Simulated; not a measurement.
**ZrN₂ (singlet): correlated methods under varied settings at a displaced geometry (v1)**

Aim: run ZrN₂ (singlet) at one geometry under a spread of methods and options, and see what each costs and gives.

Program: an electronic-structure code, Gaussian basis. Level of theory: the settings change from run to run. These are calculated values, not measurements.

19 further runs of the same task are left out: 12 that didn't finish, 7 set aside as unsound or not needed.

### 1 What is computed

The geometry is a PBE0/def2-TZVP stationary point (not a proven minimum) with its atoms shifted at random (size 0.040 Å). No spin-orbit coupling is included. Elements past krypton take def2 core potentials.

3 atoms, charge 0, spin multiplicity 1.

Atoms are counted from 1 here; the program's logs count them from 0.

Bond lengths: Zr1–N2 2.062 Å, N2–N3 1.170 Å. Angles: Zr1–N2–N3 175.9°.

### 2 CISD/def2-SVP

File in.yaml:

```yaml
crystal:
  periodic: [false, false, false]
  atoms:
    - {symbol: Zr, position_ang: [-0.015433, -0.009008, 1.763411]}
    - {symbol: N, position_ang: [-0.016266, -0.025151, -0.298062]}
    - {symbol: N, position_ang: [0.031698, 0.034159, -1.465349]}
basis:
  gaussian: {orbitals: def2-SVP}
correlation: {active_space: {ras: {orbitals: [7, 0, 46], electrons: 14, max_holes: 2, max_particles: 2}, fixed_orbitals: true}}
accuracy: high
```

The run is started by

```sh
$ dft run in.yaml --threads 1 --pin off --events-out ev --progress --plain --max-ram 2393MiB
```

What it wrote:

```text
Functional definition: HF
  name "HF"
  cite "Fock, Z. Phys. 61, 126 (1930) doi:10.1007/BF01340294"
  parent pbe
  exchange = exact_x
  correlation = 0
1213 factors; integrals over basis functions are off by at most 3.0e-9 eV
mean field evaluation 1: about -4215.9354 eV, gradient 3.8e1 eV
mean field evaluation 2: about -4215.9415 eV, gradient 3.8e1 eV
mean field evaluation 4: about -4222.5041 eV, gradient 9.9e0 eV
mean field evaluation 8: about -4223.1104 eV, gradient 4.3e-1 eV
mean field evaluation 16: about -4223.1164 eV, gradient 1.3e-8 eV
mean field evaluation 32: about -4222.5927 eV, gradient 9.4e0 eV
mean field evaluation 64: about -4223.1066 eV, gradient 8.8e-1 eV
mean field evaluation 96: about -4223.1150 eV, gradient 1.8e-2 eV
mean field evaluation 128: about -4223.0959 eV, gradient 2.2e0 eV
mean field evaluation 160: about -4222.7170 eV, gradient 2.9e0 eV
mean field evaluation 192: about -4223.0809 eV, gradient 1.7e0 eV
mean field evaluation 224: about -4223.1164 eV, gradient 2.6e-5 eV
mean field -4223.11641199 eV, -155.1966656094 hartree, gradient 5.1e-8 eV, S^2 0.000000; 15 other end points of the search recorded, 0 dependent functions left out
reference -4223.11641199 eV, -155.1966656094 hartree; 13, 13 occupied and 46, 46 virtual orbitals, 1213 factors
state -4232.87889106 eV, -155.5554300982 hartree
Total energy: -4232.87889106 eV, -155.5554300982 hartree
```

Wall time 8 s (1 thread of Arm Neoverse V1, shared host).

From the report: 75,205 determinants.

### 3 BCCD on RHF/def2-SVP

Edit in.yaml of step 2 so:

```diff
@@ -8,3 +8,4 @@
   gaussian: {orbitals: def2-SVP}
-correlation: {active_space: {ras: {orbitals: [7, 0, 46], electrons: 14, max_holes: 2, max_particles: 2}, fixed_orbitals: true}}
-accuracy: high
+magnetization: {spin_polarized: false}
+correlation: {method: bccd, electrons: outside_noble_gas, diis_vectors: 2}
+scf: {lower_state_search: off}
```

Launched as before.

What it wrote, cut to the lines that bear on the results:

```text
Functional definition: HF
  name "HF"
  cite "Fock, Z. Phys. 61, 126 (1930) doi:10.1007/BF01340294"
  parent pbe
[...]
612 factors; integrals over basis functions are off by at most 1.7e-3 eV
[...]
mean field -4223.11637564 eV, -155.1966642738 hartree, gradient 6.7e-6 eV, S^2 0.000000; 0 other end points of the search recorded, 0 dependent functions left out
6 core orbitals not correlated: weight in the atoms' cores, before any rotation towards them, 0.970 or more for the frozen orbitals, at most 0.022 for the correlated occupied ones
reference -4223.11637564 eV, -155.1966642738 hartree; 7, 7 occupied and 46, 46 virtual orbitals, 612 factors
second order -10.98285168 eV of doubles, -0.00000000 eV of singles
cycle   1  -10.52400222 eV  change    4.6e-1 eV  update   1.4e-1
[...]
cycle  25  -11.22743536 eV  change   -4.4e-6 eV  update   1.6e-5
Total energy: -4234.34381100 eV, -155.6092649130 hartree
Checks for a lower state left out: stability, starts, cluster_reference, orbital_swaps, neighbouring_geometries, increment
```

Run time: 1.6 s. Hardware: 1 thread of Arm Neoverse V1, shared host.

From the report: correlation -11.2274 eV; largest double amplitude 0.13.

### 4 MP2 on RHF/def2-SVP

Edit in.yaml of step 3 so:

```diff
@@ -9,3 +9,4 @@
 magnetization: {spin_polarized: false}
-correlation: {method: bccd, electrons: outside_noble_gas, diis_vectors: 2}
-scf: {lower_state_search: off}
+hamiltonian: {pseudopotentials: {relativity: scalar}}
+correlation: {method: mp2, electrons: outside_noble_gas}
+output: {forces: true}
```

The command is unchanged.

What it wrote, cut to the lines that bear on the results:

```text
Functional definition: HF
  name "HF"
  cite "Fock, Z. Phys. 61, 126 (1930) doi:10.1007/BF01340294"
  parent pbe
[...]
612 factors; integrals over basis functions are off by at most 1.7e-3 eV
[...]
mean field -4224.61588760 eV, -155.2517703219 hartree, gradient 8.1e-6 eV, S^2 0.000000; 15 other end points of the search recorded, 0 dependent functions left out; unrestricted orbitals would lower it
[...]
unrestricted determinant -4225.95325963 eV, -155.3009178373 hartree, S^2 1.8782
6 core orbitals not correlated: weight in the atoms' cores, before any rotation towards them, 0.969 or more for the frozen orbitals, at most 0.023 for the correlated occupied ones
reference -4224.61588760 eV, -155.2517703219 hartree; 7, 7 occupied and 46, 46 virtual orbitals, 612 factors
second order -10.98411767 eV of doubles, -0.00000000 eV of singles
[...]
Total energy: -4235.60000528 eV, -155.6554292011 hartree
Relativity: scalar
Atom 0 at    -0.015433    -0.009008     1.763411 Å, force    -0.023420    -0.031461     0.225501 eV/Å
Atom 1 at    -0.016266    -0.025151    -0.298062 Å, force     0.136316     0.178398    -1.962494 eV/Å
Atom 2 at     0.031698     0.034159    -1.465349 Å, force    -0.112895    -0.146937     1.736993 eV/Å
Dipole moment:    -0.006604    -0.006204     0.430978 e Å
```

It took 5.5 s on 1 thread of Arm Neoverse V1, shared host.

### 5 The runs in one table

| level | correlated | functions | energy (eV) | time |
| --- | --- | --- | --- | --- |
| CISD/def2-SVP | outside noble gas | 59 | -4232.8789 | 8 s |
| BCCD on RHF/def2-SVP | outside noble gas | 59 | -4234.3438 | 1.6 s |
| MP2 on RHF/def2-SVP (relativity set) | outside noble gas | 59 | -4235.6000 | 5.5 s |

### 6 Results

```
quantity                        value
    runs                            3
quickest  BCCD on RHF/def2-SVP, 1.6 s
 slowest           CISD/def2-SVP, 8 s
```

**Reading.** Total energies in different bases, with other cores or another treatment of relativity can't be set against each other. CISD/def2-SVP took 5 times as long as BCCD on RHF/def2-SVP; the jobs differ in more than the method.
